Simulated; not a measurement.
**HfBiO4: from a guess to a relaxed structure**

The task: take a trial cell of HfBiO4 to zero force and stress.

Program: an electronic-structure code. Level of theory: DFT PBE, scalar-relativistic, plane waves, PAW. These are calculated values, not measurements.

**1. The starting structure**

Symmetry: F-43m, No. 216, cubic system. Conventional cell: a = 6.879 Å, b = 6.879 Å, c = 6.879 Å, α = 90.00°, β = 90.00°, γ = 90.00°. Around Hf (site symmetry -43m) lie 12 O at 2.85 Å and 4 Bi at 2.98 Å. Bi (site symmetry -43m) has 12 O at 2.85 Å and 4 Hf at 2.98 Å in its first shell of neighbours. O (site symmetry 3m) has 6 O at 2.41 to 2.46 Å and 3 Bi at 2.85 Å and 3 Hf at 2.85 Å in its first shell of neighbours.

As a file:

```cif
data_structure
_symmetry_space_group_name_H-M 'P 1'
_symmetry_Int_Tables_number 1
_cell_length_a 4.8645
_cell_length_b 4.8645
_cell_length_c 4.8645
_cell_angle_alpha 60.000
_cell_angle_beta 60.000
_cell_angle_gamma 60.000
_cell_volume 81.39
loop_
_atom_site_label
_atom_site_type_symbol
_atom_site_fract_x
_atom_site_fract_y
_atom_site_fract_z
_atom_site_occupancy
Hf1 Hf 0.50000 0.50000 0.50000 1
Bi1 Bi 0.25000 0.25000 0.25000 1
O1 O 0.87617 0.37148 0.87617 1
O2 O 0.87617 0.87617 0.37148 1
O3 O 0.87617 0.87617 0.87617 1
O4 O 0.37148 0.87617 0.87617 1
```

A structure generator made this guess: species swapped into a database cell of DyCdNi4 (F-43m, No. 216), with Hf on the Dy sites, Bi on the Cd sites and O on the Ni sites. Its size is a rough estimate.

**2. Probe: one point on a coarse mesh**

File input.yaml:

```yaml
crystal:
  lattice:
    - [0.0, 3.43970322, 3.43970322]
    - [3.43970322, 0.0, 3.43970322]
    - [3.43970322, 3.43970322, 0.0]
  atoms:
    - { symbol: Hf, position: [0.5, 0.5, 0.5] }
    - { symbol: Bi, position: [0.25, 0.25, 0.25] }
    - { symbol: O, position: [0.87617178, 0.37148467, 0.87617178] }
    - { symbol: O, position: [0.87617178, 0.87617178, 0.37148467] }
    - { symbol: O, position: [0.87617178, 0.87617178, 0.87617178] }
    - { symbol: O, position: [0.37148467, 0.87617178, 0.87617178] }
basis:
  ecutwfc: 420
kpoints:
  mp_grid: { grid: [4, 4, 4] }
hamiltonian:
  xc: pbe
scf:
  occupations: { method: gaussian, width: 0.1 }
  lower_state_search: "off"
output:
  forces: true
  stress: true
  eigenvalues: true
```

Run with:

```console
$ dft run input.yaml --threads 1 --pin off --max-ram 2560MiB --backend cpu --events-out ev --progress --plain --runs-dir out
```

The log of the run, cut to the lines that bear on the results:

```text
Warning: RAYON_NUM_THREADS=1 ignored (pool sized by the plan → 1); use --threads N
[...]
Pseudopotentials: kind: paw
Pseudopotential: Hf, paw, valence charge 26, recommended cutoff 420 eV (normal), Hf.paw
Pseudopotential: Bi, paw, valence charge 15, recommended cutoff 420 eV (normal), Bi.paw
Pseudopotential: O, paw, valence charge 6, recommended cutoff 420 eV (normal), O.paw
Functional definition: PBE
[...]
Crystal: 6 atoms, lattice volume = 81.394 Å³
Basis set: ecut = 420 eV, 1639 PW (Γ), exchange–correlation on 72×72×72 points (8 copies of the dense FFT grid, shifted against one another)
Bands: 39, of which v1, the nominal top of the filled ones, is band 33 counted from 1 (32 counted from 0)
Symmetry: 24 space group operations
[...]
SCF converged after 8 iterations
Free energy (F): -30374.663378 eV
[...]
E sigma→0 (E₀):  -30374.635798 eV
Entropy (-TS):   -0.055160 eV (-9.193 meV/atom)
Fermi energy:    12.139366 eV
[...]
--- Forces (eV/Å), atoms counted from 1 ---
  atom   1  Hf    -0.00000000     0.00000000     0.00000000
  atom   2  Bi     0.00000000    -0.00000000     0.00000000
  atom   3  O      0.33090531    -0.33090531     0.33090531
  atom   4  O      0.33090531     0.33090531    -0.33090531
  atom   5  O     -0.33090531    -0.33090531    -0.33090531
  atom   6  O     -0.33090531     0.33090531     0.33090531
[...]
--- Stress (GPa, compression-positive) ---
      -11.044664      -0.000000       0.000000
        0.000000     -11.044664      -0.000000
        0.000000      -0.000000     -11.044664
  P = ⅓ Tr σ = -11.0447 GPa (-110.447 kbar)
--- Band table (eV; the first three rows and the last of 8) ---
[...]
```

It took 6.1 s on 1 thread of Intel Xeon at 2.50GHz (Skylake/Cascade Lake), shared host; peak memory 0.36 GiB.

From the probe: pressure -11.0 GPa, largest force 0.57 eV/Å, gap on this mesh none (metal). A guess like this is first relaxed loosely on the coarse mesh.

(Continued in part 2 of 3.)
